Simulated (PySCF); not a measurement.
# M06-2X/SBKJC (core potential) run of H2Se (hydrogen selenide)

Aim: the energy change on altering one bond length of H2Se (hydrogen selenide) at M06-2X/SBKJC (core potential), from 2 runs. 

Program for the calculation: PySCF 2.14.0.

9 further runs of the same task are left out: 9 set aside as unsound or not needed.

**Experimental background.**

From NIST CCCBDB, for the gas: dipole moment 0.63 D.

How close the calculation comes is told below.

## Step 1: The molecule

The species is H2Se (3 atoms), meant as a singlet with charge 0. SMILES: `[SeH2]`. The coordinates come from a PBE0-D4/def2-TZVP relaxation.

Bond lengths: Se1–H2 1.467 Å, Se1–H3 1.467 Å. Angles: H2–Se1–H3 91.2°.

## Step 2: The energy at M06-2X/SBKJC (core potential)

File calc.py:

```python
from pyscf import gto, dft

mol = gto.M(
    atom='Se 0.560660 -0.274700 0.280190; H 0.045430 1.091880 0.143880; H -0.606090 -0.817190 -0.424060',
    verbose=4,
    basis='sbkjc',
    ecp={'Se': 'sbkjc'},
    max_memory=1860,
)

myscf = dft.RKS(mol, xc='m06-2x')
myscf.grids.level = 5
myscf.conv_tol = 1e-10
myscf.kernel()
if not myscf.converged:
    myscf = myscf.newton().run(myscf.mo_coeff, myscf.mo_occ)

e_final = myscf.e_tot
print('E = %.10f Eh' % e_final)
```

On the command line:

```sh
$ OMP_NUM_THREADS=1 python calc.py
```

The log of the run:

```text
PySCF version 2.14.0

[INPUT] num. atoms = 3
[INPUT] num. electrons = 8
[INPUT] charge = 0
[INPUT] spin (= nelec alpha-beta = 2S) = 0
[INPUT] symmetry False subgroup None
[INPUT] Mole.unit = angstrom
[INPUT] Symbol           X                Y                Z      unit          X                Y                Z       unit  Magmom
[INPUT]  1 Se     0.560660000000  -0.274700000000   0.280190000000 AA    1.059493848999  -0.519107766418   0.529482362842 Bohr   0.0
[INPUT]  2 H      0.045430000000   1.091880000000   0.143880000000 AA    0.085850257839   2.063354160890   0.271893794802 Bohr   0.0
[INPUT]  3 H     -0.606090000000  -0.817190000000  -0.424060000000 AA   -1.145344106838  -1.544265291733  -0.801357260383 Bohr   0.0

nuclear repulsion = 4.58168080063978
number of shells = 8
number of NR pGTOs = 26
number of NR cGTOs = 12
basis = sbkjc
ecp = {'Se': 'sbkjc'}

******** <class 'pyscf.dft.rks.RKS'> ********
method = RKS
initial guess = minao
damping factor = 0
level_shift factor = 0
DIIS = <class 'pyscf.scf.diis.CDIIS'>
diis_start_cycle = 1
diis_space = 8
diis_damp = 0
SCF conv_tol = 1e-10
SCF conv_tol_grad = None
SCF max_cycles = 50
direct_scf = True
direct_scf_tol = 1e-13
XC library pyscf.dft.libxc version 7.0.0
    S. Lehtola, C. Steigemann, M. J.T. Oliveira, and M. A.L. Marques.,  SoftwareX 7, 1–5 (2018)
XC functionals = m06-2x
    Y. Zhao and D. G. Truhlar.,  Theor. Chem. Acc. 120, 215 (2008)
    Y. Zhao and D. G. Truhlar.,  Theor. Chem. Acc. 120, 215 (2008)
radial grids:
    Treutler-Ahlrichs [JCP 102, 346 (1995); DOI:10.1063/1.469408] (M4) radial grids

becke partition: Becke, JCP 88, 2547 (1988); DOI:10.1063/1.454033
pruning grids: <function nwchem_prune>
grids dens level: 5
symmetrized grids: False
atomic radii adjust function: <function treutler_atomic_radii_adjust>
small_rho_cutoff = 0
Set gradient conv threshold to 1e-05
Initial guess from minao.
tot grids = 91816
init E= -9.99929325081455
  HOMO = -0.179042225504155  LUMO = 0.078906387236917  gap/eV = 7.01914
cycle= 1 E= -10.4557656832812  delta_E= -0.456  |g|= 0.148  |ddm|= 1.94
  HOMO = -0.32692748926639  LUMO = 0.0283637770787089  gap/eV = 9.66797
cycle= 2 E= -10.4667935310725  delta_E= -0.011  |g|= 0.0374  |ddm|= 0.386
  HOMO = -0.296385124005955  LUMO = 0.0514294576049806  gap/eV = 9.46452
cycle= 3 E= -10.4673952248995  delta_E= -0.000602  |g|= 0.00898  |ddm|= 0.0855
  HOMO = -0.298605641359544  LUMO = 0.0515605473004338  gap/eV = 9.52851
cycle= 4 E= -10.4674319907952  delta_E= -3.68e-05  |g|= 0.00056  |ddm|= 0.0155
  HOMO = -0.298401185982113  LUMO = 0.0518095179668345  gap/eV = 9.52972
cycle= 5 E= -10.4674321786221  delta_E= -1.88e-07  |g|= 2.7e-05  |ddm|= 0.00164
  HOMO = -0.298398408230952  LUMO = 0.0518151373288859  gap/eV = 9.52980
cycle= 6 E= -10.4674321793986  delta_E= -7.77e-10  |g|= 2.68e-06  |ddm|= 0.000119
  HOMO = -0.298398452707055  LUMO = 0.0518153487431223  gap/eV = 9.52980
cycle= 7 E= -10.4674321794057  delta_E= -7.12e-12  |g|= 1.42e-07  |ddm|= 1.46e-05
  HOMO = -0.29839850033505  LUMO = 0.0518152762408522  gap/eV = 9.52980
Extra cycle  E= -10.4674321794058  delta_E= -1.6e-14  |g|= 4.67e-08  |ddm|= 4.35e-07
converged SCF energy = -10.4674321794058
E = -10.4674321794 Eh
```

Wall time 0.98 s (1 thread of AMD EPYC 9R45 (Zen 5), shared host); peak memory 0.16 GiB.

## Step 3: The distorted shape, same level

File run.py:

```python
from pyscf import gto, dft

mol = gto.M(
    atom='''
Se     1.144008    -0.003468     0.632299
H      0.628778     1.363112     0.495989
H     -0.606090    -0.817190    -0.424060
''',
    max_memory=1860,
    ecp={'Se': 'sbkjc'},
    charge=0,
    verbose=3,
    basis='sbkjc',
)

mf = dft.RKS(mol)
mf.xc = 'm06-2x'
mf.conv_tol = 1e-10
mf.grids.level = 5
mf.kernel()
if not mf.converged:
    mf = mf.newton().run(mf.mo_coeff, mf.mo_occ)

energy = mf.e_tot
print('Final energy', energy)
```

On the command line:

```sh
$ OMP_NUM_THREADS=1 python run.py
```

The log of the run:

```text
converged SCF energy = -10.3970247104984
Final energy -10.397024710498364
```

Run time: 1.1 s. Hardware: 1 thread of AMD EPYC 9R45 (Zen 5), shared host; peak memory 0.16 GiB.

## Step 4: What came out

At M06-2X/SBKJC (core potential):

| quantity | value |
| --- | --- |
| first shape: total energy | -10.46743 Eh |
| first shape: dipole moment | 1.77 D |
| first shape: HOMO energy | -8.12 eV |
| first shape: LUMO energy | 1.41 eV |
| first shape: HOMO–LUMO gap | 9.53 eV |
| distorted shape: total energy | -10.39702 Eh |
| distorted shape: dipole moment | 1.40 D |
| distorted shape: HOMO energy | -8.16 eV |
| distorted shape: LUMO energy | -2.32 eV |
| distorted shape: HOMO–LUMO gap | 5.83 eV |
| energy change with the Se1–H3 bond stretched from 1.467 to 2.200 Å | 1.916 eV |

**Reading.** With the Se1–H3 bond stretched from 1.467 to 2.200 Å the energy rises by 1.92 eV (44 kcal/mol). The first shape isn't relaxed at this level, so the change isn't measured from a minimum. Experiment gives 0.63 D for the dipole moment (NIST CCCBDB), so the computed value is 1.14 D (182 %) too high.
